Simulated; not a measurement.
# The scandium atom (doublet): density functionals in def2-SVPD

What do functionals of several rungs give for the scandium atom (doublet)?

Method: def2-SVPD, all electrons in the functionals, frozen cores in the correlation of double hybrids and RPA; program: unnamed code, Gaussian basis.

The runs, in order: SPW92, PBE, BLYP, revPBE, r2SCAN, B97M-V, PBE0, B3LYP, r2SCANh, r2SCAN0, BHLYP, CAM-B3LYP, wB97X-V, wB97M-V, HSE06, B2PLYP, PBE-QIDH, RPA-PBE.

## (1) The atom

A free atom, in its lowest state of this spin that the program finds.

1 atom, charge 0, spin multiplicity 2.

No dispersion term is added; B97M-V, wB97X-V, wB97M-V hold VV10 nonlocal correlation. B3LYP takes the VWN-RPA correlation. HSE06 is the plane-wave form.

## (2) SPW92 (unrestricted)

in.yaml reads:

```yaml
crystal:
  periodic: [false, false, false]
  atoms:
    - {symbol: Sc, position_ang: [0.000000, 0.000000, 0.000000]}
basis:
  gaussian: {orbitals: def2-SVPD}
magnetization: {spin_polarized: true, initial_magnetization: 1}
hamiltonian: {xc: {name: SPW92}}
```

Launch:

```
dft run in.yaml --threads 1 --pin off --events-out ev --progress --plain --max-ram 2393MiB
```

The program printed:

```text
Functional definition: SPW92
  name "SPW92"
  cite "Dirac, Proc. Camb. Phil. Soc. 26, 376 (1930) doi:10.1017/S0305004100016108"
  cite "Slater, Phys. Rev. 81, 385 (1951) doi:10.1103/PhysRev.81.385"
  cite "Perdew & Wang, Phys. Rev. B 45, 13244 (1992) doi:10.1103/PhysRevB.45.13244"
  exchange = slater_x
  correlation = pw_c
389 factors; their error is unknown
mean field evaluation 1: about -20627.6784 eV, gradient 2.9e1 eV
mean field evaluation 2: about -20619.9116 eV, gradient 4.9e1 eV
mean field evaluation 4: about -20622.4211 eV, gradient 3.6e1 eV
mean field evaluation 8: about -20634.5757 eV, gradient 1.6e1 eV
mean field evaluation 16: about -20641.1576 eV, gradient 1.2e-1 eV
mean field evaluation 32: about -20638.1298 eV, gradient 7.9e0 eV
mean field evaluation 64: about -20641.1585 eV, gradient 5.6e-3 eV
mean field evaluation 96: about -20638.5036 eV, gradient 1.1e1 eV
mean field evaluation 128: about -20641.1586 eV, gradient 5.1e-3 eV
mean field evaluation 160: about -20639.3675 eV, gradient 2.7e0 eV
mean field evaluation 192: about -20641.1584 eV, gradient 1.3e-1 eV
mean field -20641.15854743 eV, -758.5485855383 hartree, gradient 3.7e-6 eV, S^2 0.904522; 11 other end points of the search recorded, 0 dependent functions left out
reference -20641.15857820 eV, -758.5485866690 hartree; 11, 10 occupied and 23, 24 virtual orbitals, 389 factors
Total energy: -20641.15857820 eV, -758.5485866690 hartree
```

Wall time 3.2 s (1 thread of Intel Xeon Platinum 8488C, shared host).

From the report: ⟨S²⟩ of the determinant 0.905 (pure doublet: 0.75).

## (3) PBE (unrestricted)

Changes to in.yaml since step 2:

```diff
@@ -7,2 +7,3 @@
 magnetization: {spin_polarized: true, initial_magnetization: 1}
-hamiltonian: {xc: {name: SPW92}}
+hamiltonian: {xc: {name: PBE}}
+output: {orbitals: {seedname: orbitals}}
```

Launched as before.

The program printed, cut to the lines that bear on the results:

```text
Functional definition: PBE
  name "PBE"
  cite "Perdew, Burke & Ernzerhof, Phys. Rev. Lett. 77, 3865 (1996) doi:10.1103/PhysRevLett.77.3865"
  parent pbe
[...]
389 factors; their error is unknown
[...]
mean field -20688.22840631 eV, -760.2783709471 hartree, gradient 9.9e-6 eV, S^2 0.987520; 9 other end points of the search recorded, 0 dependent functions left out
reference -20688.22843807 eV, -760.2783721140 hartree; 11, 10 occupied and 23, 24 virtual orbitals, 389 factors
Total energy: -20688.22843807 eV, -760.2783721140 hartree
```

It took 4.8 s on 1 thread of Intel Xeon Platinum 8488C, shared host.

From the report: ⟨S²⟩ of the determinant 0.988 (pure doublet: 0.75).

## (4) BLYP (unrestricted)

Changes to in.yaml since step 3:

```diff
@@ -7,3 +7,2 @@
 magnetization: {spin_polarized: true, initial_magnetization: 1}
-hamiltonian: {xc: {name: PBE}}
-output: {orbitals: {seedname: orbitals}}
+hamiltonian: {xc: {name: BLYP}}
```

Same command.

The program printed, cut to the lines that bear on the results:

```text
Functional definition: BLYP
  name "BLYP"
  cite "Becke, Phys. Rev. A 38, 3098 (1988) doi:10.1103/PhysRevA.38.3098"
  cite "Lee, Yang & Parr, Phys. Rev. B 37, 785 (1988) doi:10.1103/PhysRevB.37.785"
[...]
389 factors; their error is unknown
[...]
mean field -20694.94826249 eV, -760.5253211069 hartree, gradient 1.5e-5 eV, S^2 0.943067; 9 other end points of the search recorded, 0 dependent functions left out
reference -20694.94846481 eV, -760.5253285419 hartree; 11, 10 occupied and 23, 24 virtual orbitals, 389 factors
Total energy: -20694.94846481 eV, -760.5253285419 hartree
```

Run time: 6.5 s. Hardware: 1 thread of Intel Xeon Platinum 8488C, shared host.

From the report: ⟨S²⟩ of the determinant 0.943 (pure doublet: 0.75).

## (5) revPBE (unrestricted)

Changes to in.yaml since step 4:

```diff
@@ -7,2 +7,2 @@
 magnetization: {spin_polarized: true, initial_magnetization: 1}
-hamiltonian: {xc: {name: BLYP}}
+hamiltonian: {xc: {name: revPBE}}
```

Launched as before.

The program printed, cut to the lines that bear on the results:

```text
Functional definition: revPBE
  name "revPBE"
  cite "Zhang & Yang, Phys. Rev. Lett. 80, 890 (1998) doi:10.1103/PhysRevLett.80.890"
  cite "Perdew, Burke & Ernzerhof, Phys. Rev. Lett. 77, 3865 (1996) doi:10.1103/PhysRevLett.77.3865"
[...]
389 factors; their error is unknown
[...]
mean field -20691.66009923 eV, -760.4044833356 hartree, gradient 1.3e-5 eV, S^2 1.042168; 13 other end points of the search recorded, 0 dependent functions left out
reference -20691.66013792 eV, -760.4044847576 hartree; 11, 10 occupied and 23, 24 virtual orbitals, 389 factors
Total energy: -20691.66013792 eV, -760.4044847576 hartree
```

Run time: 6 s. Hardware: 1 thread of Intel Xeon Platinum 8488C, shared host.

From the report: ⟨S²⟩ of the determinant 1.042 (pure doublet: 0.75).

## (6) r2SCAN (unrestricted)

Changes to in.yaml since step 5:

```diff
@@ -7,2 +7,2 @@
 magnetization: {spin_polarized: true, initial_magnetization: 1}
-hamiltonian: {xc: {name: revPBE}}
+hamiltonian: {xc: {name: r2SCAN}}
```

Same command.

The program printed, cut to the lines that bear on the results:

```text
Functional definition: r2SCAN
  name "r2SCAN"
  cite "Furness, Kaplan, Ning, Perdew & Sun, J. Phys. Chem. Lett. 11, 8208 (2020) doi:10.1021/acs.jpclett.0c02405"
  cite "Furness, Kaplan, Ning, Perdew & Sun, J. Phys. Chem. Lett. 11, 9248 (2020) doi:10.1021/acs.jpclett.0c03077"
  parent r2scan
[...]
389 factors; their error is unknown
[...]
mean field -20693.40483444 eV, -760.4686011723 hartree, gradient 9.4e-6 eV, S^2 1.143881; 15 other end points of the search recorded, 0 dependent functions left out
reference -20693.40487319 eV, -760.4686025961 hartree; 11, 10 occupied and 23, 24 virtual orbitals, 389 factors
Total energy: -20693.40487319 eV, -760.4686025961 hartree
```

It took 14 s on 1 thread of Intel Xeon Platinum 8488C, shared host.

From the report: ⟨S²⟩ of the determinant 1.144 (pure doublet: 0.75).

## (7) B97M-V (unrestricted)

Changes to in.yaml since step 6:

```diff
@@ -7,2 +7,2 @@
 magnetization: {spin_polarized: true, initial_magnetization: 1}
-hamiltonian: {xc: {name: r2SCAN}}
+hamiltonian: {xc: {name: B97M-V}}
```

Launched as before.

The program printed, cut to the lines that bear on the results:

```text
Functional definition: B97M-V
  name "B97M-V"
  cite "Mardirossian & Head-Gordon, J. Chem. Phys. 142, 074111 (2015) doi:10.1063/1.4907719"
  cite "Becke, J. Chem. Phys. 107, 8554 (1997) doi:10.1063/1.475007"
  cite "Vydrov & Van Voorhis, J. Chem. Phys. 133, 244103 (2010) doi:10.1063/1.3521275"
  # Of w^i u^j: cxij and so on, Table III.
[...]
  gx(w, u) = cx00 + cx01*u + cx02*u^2 + (cx10 + cx11*u)*w
  gss(w, u) = css00 + css02*u^2 + css10*w + (css32*w^3 + css42*w^4)*u^2
  gos(w, u) = cos00 + cos01*u + cos03*u^3 + cos10*w + cos32*w^3*u^2
[...]
      + integral(e_c_pw_mod_opposite_spin*gos(b97_w_opposite, b97_u_opposite)) + vv10(b, c)
389 factors; their error is unknown
[...]
mean field -20689.14521946 eV, -760.3120632088 hartree, gradient 1.0e-5 eV, S^2 0.889241; 10 other end points of the search recorded, 0 dependent functions left out
reference -20689.14526666 eV, -760.3120649433 hartree; 11, 10 occupied and 23, 24 virtual orbitals, 389 factors
Total energy: -20689.14526666 eV, -760.3120649433 hartree
```

It took 22 s on 1 thread of Intel Xeon Platinum 8488C, shared host.

From the report: ⟨S²⟩ of the determinant 0.889 (pure doublet: 0.75).

## (8) PBE0 (unrestricted)

Changes to in.yaml since step 7:

```diff
@@ -7,2 +7,3 @@
 magnetization: {spin_polarized: true, initial_magnetization: 1}
-hamiltonian: {xc: {name: B97M-V}}
+hamiltonian: {xc: {name: PBE0}}
+output: {orbitals: {seedname: orbitals}}
```

The command is unchanged.

The program printed, cut to the lines that bear on the results:

```text
Functional definition: PBE0
  name "PBE0"
  cite "Adamo & Barone, J. Chem. Phys. 110, 6158 (1999) doi:10.1063/1.478522"
  cite "Perdew, Burke & Ernzerhof, Phys. Rev. Lett. 77, 3865 (1996) doi:10.1103/PhysRevLett.77.3865"
  parent pbe
[...]
250 factors; integrals over basis functions are off by at most 9.2e-5 eV
[...]
mean field -20689.38042025 eV, -760.3207066783 hartree, gradient 9.1e-6 eV, S^2 0.820781; 5 other end points of the search recorded, 0 dependent functions left out
reference -20689.38044387 eV, -760.3207075465 hartree; 11, 10 occupied and 23, 24 virtual orbitals, 250 factors
Total energy: -20689.38044387 eV, -760.3207075465 hartree
```

It took 2.4 s on 1 thread of Intel Xeon Platinum 8488C, shared host.

From the report: ⟨S²⟩ of the determinant 0.821 (pure doublet: 0.75).

## (9) B3LYP (unrestricted)

Changes to in.yaml since step 8:

```diff
@@ -7,3 +7,2 @@
 magnetization: {spin_polarized: true, initial_magnetization: 1}
-hamiltonian: {xc: {name: PBE0}}
-output: {orbitals: {seedname: orbitals}}
+hamiltonian: {xc: {name: B3LYP}}
```

The command is unchanged.

The program printed, cut to the lines that bear on the results:

```text
Functional definition: B3LYP
  name "B3LYP"
  cite "Stephens, Devlin, Chabalowski & Frisch, J. Phys. Chem. 98, 11623 (1994) doi:10.1021/j100096a001"
  cite "Becke, Phys. Rev. A 38, 3098 (1988) doi:10.1103/PhysRevA.38.3098"
  cite "Lee, Yang & Parr, Phys. Rev. B 37, 785 (1988) doi:10.1103/PhysRevB.37.785"
  cite "Vosko, Wilk & Nusair, Can. J. Phys. 58, 1200 (1980) doi:10.1139/p80-159"
[...]
250 factors; integrals over basis functions are off by at most 9.2e-5 eV
[...]
mean field -20695.12221929 eV, -760.5317139014 hartree, gradient 8.4e-6 eV, S^2 0.801008; 5 other end points of the search recorded, 0 dependent functions left out
reference -20695.12237267 eV, -760.5317195378 hartree; 11, 10 occupied and 23, 24 virtual orbitals, 250 factors
Total energy: -20695.12237267 eV, -760.5317195378 hartree
```

Run time: 2.8 s. Hardware: 1 thread of Intel Xeon Platinum 8488C, shared host.

From the report: ⟨S²⟩ of the determinant 0.801 (pure doublet: 0.75).

## (10) r2SCANh (unrestricted)

Changes to in.yaml since step 9:

```diff
@@ -7,2 +7,2 @@
 magnetization: {spin_polarized: true, initial_magnetization: 1}
-hamiltonian: {xc: {name: B3LYP}}
+hamiltonian: {xc: {name: r2SCANh}}
```

Same command.

The program printed, cut to the lines that bear on the results:

```text
Functional definition: r2SCANh
  name "r2SCANh"
  cite "Bursch, Neugebauer, Ehlert & Grimme, J. Chem. Phys. 156, 134105 (2022) doi:10.1063/5.0086040"
  cite "Furness, Kaplan, Ning, Perdew & Sun, J. Phys. Chem. Lett. 11, 8208 (2020) doi:10.1021/acs.jpclett.0c02405"
  cite "Furness, Kaplan, Ning, Perdew & Sun, J. Phys. Chem. Lett. 11, 9248 (2020) doi:10.1021/acs.jpclett.0c03077"
  parent r2scan
[...]
250 factors; integrals over basis functions are off by at most 9.2e-5 eV
[...]
mean field -20693.35624457 eV, -760.4668155272 hartree, gradient 1.3e-5 eV, S^2 1.071803; 6 other end points of the search recorded, 0 dependent functions left out
reference -20693.35627939 eV, -760.4668168069 hartree; 11, 10 occupied and 23, 24 virtual orbitals, 250 factors
Total energy: -20693.35627939 eV, -760.4668168069 hartree
```

It took 3 s on 1 thread of Intel Xeon Platinum 8488C, shared host.

From the report: ⟨S²⟩ of the determinant 1.072 (pure doublet: 0.75).

## (11) r2SCAN0 (unrestricted)

Changes to in.yaml since step 10:

```diff
@@ -7,2 +7,2 @@
 magnetization: {spin_polarized: true, initial_magnetization: 1}
-hamiltonian: {xc: {name: r2SCANh}}
+hamiltonian: {xc: {name: r2SCAN0}}
```

Same command.

The program printed, cut to the lines that bear on the results:

```text
Functional definition: r2SCAN0
  name "r2SCAN0"
  cite "Bursch, Neugebauer, Ehlert & Grimme, J. Chem. Phys. 156, 134105 (2022) doi:10.1063/5.0086040"
  cite "Furness, Kaplan, Ning, Perdew & Sun, J. Phys. Chem. Lett. 11, 8208 (2020) doi:10.1021/acs.jpclett.0c02405"
  cite "Furness, Kaplan, Ning, Perdew & Sun, J. Phys. Chem. Lett. 11, 9248 (2020) doi:10.1021/acs.jpclett.0c03077"
  parent r2scan
[...]
250 factors; integrals over basis functions are off by at most 9.2e-5 eV
[...]
mean field -20693.30295947 eV, -760.4648573359 hartree, gradient 2.3e-5 eV, S^2 0.955325; 4 other end points of the search recorded, 0 dependent functions left out
reference -20693.30298861 eV, -760.4648584067 hartree; 11, 10 occupied and 23, 24 virtual orbitals, 250 factors
Total energy: -20693.30298861 eV, -760.4648584067 hartree
```

Run time: 4.5 s. Hardware: 1 thread of Intel Xeon Platinum 8488C, shared host.

From the report: ⟨S²⟩ of the determinant 0.955 (pure doublet: 0.75).

(Continued in part 2 of 2.)
